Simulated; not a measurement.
# CH6BNSi: Born-Oppenheimer dynamics

Aim: follow CH6BNSi for 20 steps with a Nosé-Hoover thermostat (1500 K) and see how far bonds stretch and how energy moves between motion and potential.

The runs use an electronic-structure code, Gaussian basis; revPBE/6-31G*.

## (1) Structure used throughout

The geometry comes from an earlier relaxation with PBE0-D4 in a triple-zeta def2 set; it is a stationary point, not always the lowest conformer.

SMILES `B[SiH2]N=C`, 10 atoms, charge 0, spin multiplicity 1.

Atoms are counted from 1 here; the program's logs count them from 0.

Bond lengths: B1–Si2 2.005 Å, B1–H5 1.197 Å, B1–H6 1.194 Å, Si2–N3 1.747 Å, Si2–H7 1.491 Å, Si2–H8 1.502 Å, N3–C4 1.257 Å, C4–H9 1.097 Å, C4–H10 1.103 Å. Angles: Si2–B1–H5 118.9°, Si2–B1–H6 123.4°, H5–B1–H6 117.8°, B1–Si2–N3 112.6°, B1–Si2–H7 108.4°, B1–Si2–H8 109.6°, N3–Si2–H7 106.9°, N3–Si2–H8 111.4°, H7–Si2–H8 107.8°, Si2–N3–C4 124.3°, N3–C4–H9 120.4°, N3–C4–H10 124.2°, H9–C4–H10 115.4°.

As a file:

```
atom    x (Å)    y (Å)    z (Å)
  B1  -1.8096   0.6170  -0.8087
 Si2  -0.1031  -0.4193  -0.6264
  N3   1.1290   0.4652   0.2411
  C4   1.6630   0.0730   1.3092
  H5  -2.7304   0.1172  -1.3874
  H6  -1.9590   1.7184  -0.3713
  H7   0.4334  -0.6845  -1.9921
  H8  -0.3848  -1.7452   0.0214
  H9   2.4233   0.6865   1.8072
 H10   1.4213  -0.8794   1.8098
```

## (2) Dynamics

Contents of in.yaml:

```yaml
crystal:
  periodic: [false, false, false]
  atoms:
    - {symbol: B, position_ang: [-1.809650, 0.616986, -0.808685]}
    - {symbol: Si, position_ang: [-0.103143, -0.419344, -0.626370]}
    - {symbol: N, position_ang: [1.129045, 0.465196, 0.241097]}
    - {symbol: C, position_ang: [1.662968, 0.072978, 1.309208]}
    - {symbol: H, position_ang: [-2.730421, 0.117195, -1.387362]}
    - {symbol: H, position_ang: [-1.959035, 1.718421, -0.371255]}
    - {symbol: H, position_ang: [0.433353, -0.684451, -1.992134]}
    - {symbol: H, position_ang: [-0.384811, -1.745189, 0.021404]}
    - {symbol: H, position_ang: [2.423253, 0.686462, 1.807168]}
    - {symbol: H, position_ang: [1.421340, -0.879353, 1.809830]}
basis:
  gaussian: {orbitals: "6-31G*"}
hamiltonian: {xc: {name: revPBE}}
md: {timestep: 1 fs, n_steps: 20, ensemble: nvt_nose_hoover, temperature: 1500, initial_velocities: maxwell_boltzmann, seed: 510}
```

Run with:

```sh
$ dft run in.yaml --threads 2 --pin off --events-out ev --progress --plain --max-ram 4352MiB
```

What it wrote:

```text
Functional definition: revPBE
  name "revPBE"
  cite "Zhang & Yang, Phys. Rev. Lett. 80, 890 (1998) doi:10.1103/PhysRevLett.80.890"
  cite "Perdew, Burke & Ernzerhof, Phys. Rev. Lett. 77, 3865 (1996) doi:10.1103/PhysRevLett.77.3865"
  parameter kappa = 1.245
  parameter beta = 0.06672455060314922
  exchange = pbe_x(kappa = kappa, mu = beta*pi^2/3)
  correlation = pbe_c(beta = beta)
958 factors; their error is unknown
mean field evaluation 1: about -11167.7756 eV, gradient 5.1e1 eV
mean field evaluation 2: about -11108.6356 eV, gradient 1.2e2 eV
mean field evaluation 4: about -11173.5769 eV, gradient 1.2e1 eV
mean field evaluation 8: about -11173.9221 eV, gradient 1.1e-1 eV
mean field evaluation 16: about -11173.8411 eV, gradient 1.9e-3 eV
mean field -11173.84110663 eV, -410.6310867671 hartree, gradient 1.3e-5 eV, S^2 0.000000; 0 other end points of the search recorded, 0 dependent functions left out
the calculation of the forces begins
reference -11173.84114719 eV, -410.6310882576 hartree; 19, 19 occupied and 57, 57 virtual orbitals, 958 factors
md step     0: t =     0.00 fs  T =  1500.0 K  F+E_penalty+E_count = -11173.84110663 eV  E_kin = 1.551120 eV  conserved = -11172.28998664 eV  (29 SCF iters)
these checks for a lower state are left out or cut short: starts, cluster_reference, orbital_swaps, neighbouring_geometries, increment
958 factors; their error is unknown
mean field -11173.71907527 eV, -410.6266021974 hartree, gradient 6.4e-6 eV, S^2 0.000000; 0 other end points of the search recorded, 0 dependent functions left out
the calculation of the forces begins
reference -11173.71911616 eV, -410.6266037002 hartree; 19, 19 occupied and 57, 57 virtual orbitals, 958 factors
md step     1: t =     1.00 fs  T =  1387.0 K  F+E_penalty+E_count = -11173.71907527 eV  E_kin = 1.434319 eV  conserved = -11172.28475910 eV  (30 SCF iters)
these checks for a lower state are left out or cut short: starts, cluster_reference, orbital_swaps, neighbouring_geometries, increment
958 factors; their error is unknown
mean field evaluation 32: about -11173.4712 eV, gradient 2.0e-3 eV
mean field -11173.47119895 eV, -410.6174929107 hartree, gradient 6.6e-6 eV, S^2 0.000000; 0 other end points of the search recorded, 0 dependent functions left out
the calculation of the forces begins
reference -11173.47124030 eV, -410.6174944300 hartree; 19, 19 occupied and 57, 57 virtual orbitals, 958 factors
md step     2: t =     2.00 fs  T =  1155.7 K  F+E_penalty+E_count = -11173.47119895 eV  E_kin = 1.195075 eV  conserved = -11172.27615102 eV  (30 SCF iters)
these checks for a lower state are left out or cut short: starts, cluster_reference, orbital_swaps, neighbouring_geometries, increment
958 factors; their error is unknown
mean field -11173.22656331 eV, -410.6085027168 hartree, gradient 6.4e-6 eV, S^2 0.000000; 0 other end points of the search recorded, 0 dependent functions left out
the calculation of the forces begins
reference -11173.22660493 eV, -410.6085042461 hartree; 19, 19 occupied and 57, 57 virtual orbitals, 958 factors
md step     3: t =     3.00 fs  T =   924.6 K  F+E_penalty+E_count = -11173.22656331 eV  E_kin = 0.956091 eV  conserved = -11172.27056650 eV  (31 SCF iters)
these checks for a lower state are left out or cut short: starts, cluster_reference, orbital_swaps, neighbouring_geometries, increment
958 factors; their error is unknown
mean field -11173.07337199 eV, -410.6028730393 hartree, gradient 2.7e-5 eV, S^2 0.000000; 0 other end points of the search recorded, 0 dependent functions left out
the calculation of the forces begins
reference -11173.07341365 eV, -410.6028745704 hartree; 19, 19 occupied and 57, 57 virtual orbitals, 958 factors
md step     4: t =     4.00 fs  T =   777.5 K  F+E_penalty+E_count = -11173.07337199 eV  E_kin = 0.804043 eV  conserved = -11172.26954484 eV  (30 SCF iters)
these checks for a lower state are left out or cut short: starts, cluster_reference, orbital_swaps, neighbouring_geometries, increment
958 factors; their error is unknown
mean field -11173.02973526 eV, -410.6012694193 hartree, gradient 2.6e-5 eV, S^2 0.000000; 0 other end points of the search recorded, 0 dependent functions left out
the calculation of the forces begins
reference -11173.02977683 eV, -410.6012709469 hartree; 19, 19 occupied and 57, 57 virtual orbitals, 958 factors
md step     5: t =     5.00 fs  T =   733.0 K  F+E_penalty+E_count = -11173.02973526 eV  E_kin = 0.758018 eV  conserved = -11172.27211609 eV  (31 SCF iters)
these checks for a lower state are left out or cut short: starts, cluster_reference, orbital_swaps, neighbouring_geometries, increment
958 factors; their error is unknown
mean field -11173.05530823 eV, -410.6022092087 hartree, gradient 2.6e-5 eV, S^2 0.000000; 0 other end points of the search recorded, 0 dependent functions left out
the calculation of the forces begins
reference -11173.05534959 eV, -410.6022107284 hartree; 19, 19 occupied and 57, 57 virtual orbitals, 958 factors
md step     6: t =     6.00 fs  T =   753.1 K  F+E_penalty+E_count = -11173.05530823 eV  E_kin = 0.778775 eV  conserved = -11172.27719098 eV  (31 SCF iters)
these checks for a lower state are left out or cut short: starts, cluster_reference, orbital_swaps, neighbouring_geometries, increment
958 factors; their error is unknown
mean field evaluation 64: about -11173.1551 eV, gradient 2.3e-2 eV
mean field -11173.07108549 eV, -410.6027890123 hartree, gradient 7.1e-6 eV, S^2 0.000000; 0 other end points of the search recorded, 0 dependent functions left out
the calculation of the forces begins
reference -11173.07112656 eV, -410.6027905215 hartree; 19, 19 occupied and 57, 57 virtual orbitals, 958 factors
md step     7: t =     7.00 fs  T =   763.1 K  F+E_penalty+E_count = -11173.07108549 eV  E_kin = 0.789101 eV  conserved = -11172.28298384 eV  (32 SCF iters)
these checks for a lower state are left out or cut short: starts, cluster_reference, orbital_swaps, neighbouring_geometries, increment
958 factors; their error is unknown
mean field -11172.99964527 eV, -410.6001636324 hartree, gradient 7.8e-6 eV, S^2 0.000000; 0 other end points of the search recorded, 0 dependent functions left out
the calculation of the forces begins
reference -11172.99968605 eV, -410.6001651310 hartree; 19, 19 occupied and 57, 57 virtual orbitals, 958 factors
md step     8: t =     8.00 fs  T =   695.5 K  F+E_penalty+E_count = -11172.99964527 eV  E_kin = 0.719179 eV  conserved = -11172.28186916 eV  (31 SCF iters)
these checks for a lower state are left out or cut short: starts, cluster_reference, orbital_swaps, neighbouring_geometries, increment
958 factors; their error is unknown
mean field -11172.88002866 eV, -410.5957678030 hartree, gradient 8.0e-6 eV, S^2 0.000000; 0 other end points of the search recorded, 0 dependent functions left out
the calculation of the forces begins
reference -11172.88006921 eV, -410.5957692933 hartree; 19, 19 occupied and 57, 57 virtual orbitals, 958 factors
md step     9: t =     9.00 fs  T =   593.0 K  F+E_penalty+E_count = -11172.88002866 eV  E_kin = 0.613230 eV  conserved = -11172.26862948 eV  (31 SCF iters)
these checks for a lower state are left out or cut short: starts, cluster_reference, orbital_swaps, neighbouring_geometries, increment
958 factors; their error is unknown
mean field -11172.89951079 eV, -410.5964837583 hartree, gradient 7.7e-6 eV, S^2 0.000000; 0 other end points of the search recorded, 0 dependent functions left out
the calculation of the forces begins
reference -11172.89955124 eV, -410.5964852447 hartree; 19, 19 occupied and 57, 57 virtual orbitals, 958 factors
md step    10: t =    10.00 fs  T =   614.0 K  F+E_penalty+E_count = -11172.89951079 eV  E_kin = 0.634894 eV  conserved = -11172.26692455 eV  (30 SCF iters)
these checks for a lower state are left out or cut short: starts, cluster_reference, orbital_swaps, neighbouring_geometries, increment
958 factors; their error is unknown
mean field evaluation 96: about -11173.0792 eV, gradient 8.1e-6 eV
mean field -11173.07917828 eV, -410.6030864167 hartree, gradient 8.1e-6 eV, S^2 0.000000; 0 other end points of the search recorded, 0 dependent functions left out
the calculation of the forces begins
reference -11173.07921874 eV, -410.6030879037 hartree; 19, 19 occupied and 57, 57 virtual orbitals, 958 factors
md step    11: t =    11.00 fs  T =   775.0 K  F+E_penalty+E_count = -11173.07917828 eV  E_kin = 0.801399 eV  conserved = -11172.28072231 eV  (31 SCF iters)
these checks for a lower state are left out or cut short: starts, cluster_reference, orbital_swaps, neighbouring_geometries, increment
958 factors; their error is unknown
mean field -11173.22716709 eV, -410.6085249052 hartree, gradient 8.2e-6 eV, S^2 0.000000; 0 other end points of the search recorded, 0 dependent functions left out
the calculation of the forces begins
reference -11173.22720771 eV, -410.6085263979 hartree; 19, 19 occupied and 57, 57 virtual orbitals, 958 factors
md step    12: t =    12.00 fs  T =   915.3 K  F+E_penalty+E_count = -11173.22716709 eV  E_kin = 0.946481 eV  conserved = -11172.28448550 eV  (30 SCF iters)
these checks for a lower state are left out or cut short: starts, cluster_reference, orbital_swaps, neighbouring_geometries, increment
958 factors; their error is unknown
mean field -11173.26421711 eV, -410.6098864681 hartree, gradient 8.2e-6 eV, S^2 0.000000; 0 other end points of the search recorded, 0 dependent functions left out
the calculation of the forces begins
reference -11173.26425804 eV, -410.6098879724 hartree; 19, 19 occupied and 57, 57 virtual orbitals, 958 factors
md step    13: t =    13.00 fs  T =   955.8 K  F+E_penalty+E_count = -11173.26421711 eV  E_kin = 0.988403 eV  conserved = -11172.28063893 eV  (32 SCF iters)
these checks for a lower state are left out or cut short: starts, cluster_reference, orbital_swaps, neighbouring_geometries, increment
958 factors; their error is unknown
mean field -11173.23348565 eV, -410.6087571079 hartree, gradient 8.6e-6 eV, S^2 0.000000; 0 other end points of the search recorded, 0 dependent functions left out
the calculation of the forces begins
reference -11173.23352696 eV, -410.6087586259 hartree; 19, 19 occupied and 57, 57 virtual orbitals, 958 factors
md step    14: t =    14.00 fs  T =   930.5 K  F+E_penalty+E_count = -11173.23348565 eV  E_kin = 0.962202 eV  conserved = -11172.27721423 eV  (31 SCF iters)
these checks for a lower state are left out or cut short: starts, cluster_reference, orbital_swaps, neighbouring_geometries, increment
958 factors; their error is unknown
mean field -11173.18715279 eV, -410.6070544068 hartree, gradient 9.0e-6 eV, S^2 0.000000; 0 other end points of the search recorded, 0 dependent functions left out
the calculation of the forces begins
reference -11173.18719437 eV, -410.6070559350 hartree; 19, 19 occupied and 57, 57 virtual orbitals, 958 factors
md step    15: t =    15.00 fs  T =   888.6 K  F+E_penalty+E_count = -11173.18715279 eV  E_kin = 0.918870 eV  conserved = -11172.27535346 eV  (32 SCF iters)
these checks for a lower state are left out or cut short: starts, cluster_reference, orbital_swaps, neighbouring_geometries, increment
958 factors; their error is unknown
mean field evaluation 128: about -11173.1567 eV, gradient 3.0e-1 eV
mean field -11173.15689319 eV, -410.6059423868 hartree, gradient 9.1e-6 eV, S^2 0.000000; 0 other end points of the search recorded, 0 dependent functions left out
the calculation of the forces begins
reference -11173.15693486 eV, -410.6059439183 hartree; 19, 19 occupied and 57, 57 virtual orbitals, 958 factors
md step    16: t =    16.00 fs  T =   861.3 K  F+E_penalty+E_count = -11173.15689319 eV  E_kin = 0.890682 eV  conserved = -11172.27445378 eV  (31 SCF iters)
these checks for a lower state are left out or cut short: starts, cluster_reference, orbital_swaps, neighbouring_geometries, increment
958 factors; their error is unknown
mean field -11173.15752947 eV, -410.6059657700 hartree, gradient 8.9e-6 eV, S^2 0.000000; 0 other end points of the search recorded, 0 dependent functions left out
the calculation of the forces begins
reference -11173.15757107 eV, -410.6059672985 hartree; 19, 19 occupied and 57, 57 virtual orbitals, 958 factors
md step    17: t =    17.00 fs  T =   862.6 K  F+E_penalty+E_count = -11173.15752947 eV  E_kin = 0.892029 eV  conserved = -11172.27497481 eV  (31 SCF iters)
these checks for a lower state are left out or cut short: starts, cluster_reference, orbital_swaps, neighbouring_geometries, increment
958 factors; their error is unknown
mean field -11173.17913245 eV, -410.6067596648 hartree, gradient 8.5e-6 eV, S^2 0.000000; 0 other end points of the search recorded, 0 dependent functions left out
the calculation of the forces begins
reference -11173.17917392 eV, -410.6067611887 hartree; 19, 19 occupied and 57, 57 virtual orbitals, 958 factors
958 factors; their error is unknown
mean field evaluation 160: about -11173.1791 eV, gradient 2.1e-2 eV
mean field -11173.17913245 eV, -410.6067596648 hartree, gradient 2.3e-5 eV, S^2 0.000000; 1 other end points of the search recorded, 0 dependent functions left out
the calculation of the forces begins
reference -11173.17917392 eV, -410.6067611887 hartree; 19, 19 occupied and 57, 57 virtual orbitals, 958 factors
md step    18: t =    18.00 fs  T =   881.4 K  F+E_penalty+E_count = -11173.17913245 eV  E_kin = 0.911402 eV  conserved = -11172.27852958 eV  (28 SCF iters)
these checks for a lower state are left out or cut short: starts, cluster_reference, orbital_swaps, neighbouring_geometries, increment
958 factors; their error is unknown
mean field -11173.16843810 eV, -410.6063666545 hartree, gradient 7.9e-6 eV, S^2 0.000000; 0 other end points of the search recorded, 0 dependent functions left out
the calculation of the forces begins
reference -11173.16847936 eV, -410.6063681707 hartree; 19, 19 occupied and 57, 57 virtual orbitals, 958 factors
md step    19: t =    19.00 fs  T =   867.2 K  F+E_penalty+E_count = -11173.16843810 eV  E_kin = 0.896752 eV  conserved = -11172.28389060 eV  (30 SCF iters)
these checks for a lower state are left out or cut short: starts, cluster_reference, orbital_swaps, neighbouring_geometries, increment
958 factors; their error is unknown
mean field -11173.06038676 eV, -410.6023958412 hartree, gradient 7.4e-6 eV, S^2 0.000000; 0 other end points of the search recorded, 0 dependent functions left out
the calculation of the forces begins
reference -11173.06042779 eV, -410.6023973491 hartree; 19, 19 occupied and 57, 57 virtual orbitals, 958 factors
958 factors; their error is unknown
mean field evaluation 192: about -11173.1432 eV, gradient 1.5e-1 eV
mean field -11173.06038676 eV, -410.6023958412 hartree, gradient 2.1e-5 eV, S^2 0.000000; 1 other end points of the search recorded, 0 dependent functions left out
the calculation of the forces begins
reference -11173.06042779 eV, -410.6023973491 hartree; 19, 19 occupied and 57, 57 virtual orbitals, 958 factors
md step    20: t =    20.00 fs  T =   766.5 K  F+E_penalty+E_count = -11173.06038676 eV  E_kin = 0.792641 eV  conserved = -11172.28133787 eV  (29 SCF iters)
Total energy: -11173.06042779 eV, -410.6023973491 hartree
Atom 0 at    -1.959166     0.520605    -0.923491 Å, force     0.516063     0.721757     0.146093 eV/Å
Atom 1 at    -0.136245    -0.323820    -0.621161 Å, force     0.286433     0.777056     1.211025 eV/Å
Atom 2 at     1.305036     0.499054     0.264806 Å, force    -2.314638    -1.462994    -0.863629 eV/Å
Atom 3 at     1.716822    -0.048846     1.359213 Å, force     0.488233     0.247223    -0.689954 eV/Å
Atom 4 at    -2.695897    -0.397353    -1.223177 Å, force    -0.205898     0.374714    -0.095347 eV/Å
Atom 5 at    -2.297809     1.702398    -0.782423 Å, force    -0.068383    -0.801480    -0.104122 eV/Å
Atom 6 at     0.224109    -0.944169    -1.881830 Å, force     0.484142    -0.376327    -0.957011 eV/Å
Atom 7 at    -0.667456    -1.423394     0.226274 Å, force     0.043780    -0.603837     0.403255 eV/Å
Atom 8 at     2.356739     0.661706     1.786443 Å, force     1.776442     0.908662     1.818149 eV/Å
Atom 9 at     1.722457    -1.032853     1.923131 Å, force    -1.006173     0.215227    -0.868457 eV/Å
Dipole moment:    -0.038599    -0.151392     0.145062 e Å
```

Run time: 20 s. Hardware: 2 threads of AMD EPYC 7B13, shared host.

## (3) The trajectory

Step by step, with energies from the first frame:

```
time (fs)  T (K)  potential (meV)  conserved (meV)  C4–H9 (Å)
      0.0   1500              0.0             0.00      1.097
      1.0   1387            122.0             5.23      1.153
      2.0   1156            369.9            13.84      1.202
      3.0    925            614.5            19.42      1.233
      4.0    778            767.7            20.44      1.240
      5.0    733            811.4            17.87      1.222
      6.0    753            785.8            12.80      1.180
      7.0    763            770.0             7.00      1.122
      8.0    695            841.5             8.12      1.061
      9.0    593            961.1            21.36      1.019
     10.0    614            941.6            23.06      1.016
     11.0    775            761.9             9.27      1.055
     12.0    915            613.9             5.50      1.116
     13.0    956            576.9             9.35      1.177
     14.0    930            607.6            12.77      1.224
     15.0    889            654.0            14.63      1.248
     16.0    861            684.2            15.53      1.246
     17.0    863            683.6            15.01      1.219
     18.0    881            662.0            11.46      1.169
     19.0    867            672.7             6.10      1.107
     20.0    767            780.7             8.65      1.047
```

Positions (Å) and forces (eV/Å) at 20.0 fs:

```xyz
10

B    -1.959    0.521   -0.923    0.516    0.722    0.146
Si   -0.136   -0.324   -0.621    0.286    0.777    1.211
N     1.305    0.499    0.265   -2.315   -1.463   -0.864
C     1.717   -0.049    1.359    0.488    0.247   -0.690
H    -2.696   -0.397   -1.223   -0.206    0.375   -0.095
H    -2.298    1.702   -0.782   -0.068   -0.801   -0.104
H     0.224   -0.944   -1.882    0.484   -0.376   -0.957
H    -0.667   -1.423    0.226    0.044   -0.604    0.403
H     2.357    0.662    1.786    1.776    0.909    1.818
H     1.722   -1.033    1.923   -1.006    0.215   -0.868
```

## (4) Summary of results

```
                              quantity                          value
                                length             20 steps of 1.0 fs
     temperature, first and last frame                    1500, 767 K
              temperature, second half  mean 847 K, from 614 to 956 K
                swing of the potential                        961 meV
largest change of the conserved energy                      23.06 meV
                        range of C4–H9               1.016 to 1.248 Å
```

**Reading.** From 1500 K at the start the temperature swings between 593 and 1500 K: with 10 atoms it has no steady value yet; starting near a minimum, about half of the kinetic energy flows into the potential. The conserved energy moves by 23.06 meV, 2.4 % of the potential's swing, so the step is short enough for this stretch. C4–H9 swings most, by 0.23 Å; no bond breaks. A run of 20 fs gives no averages.
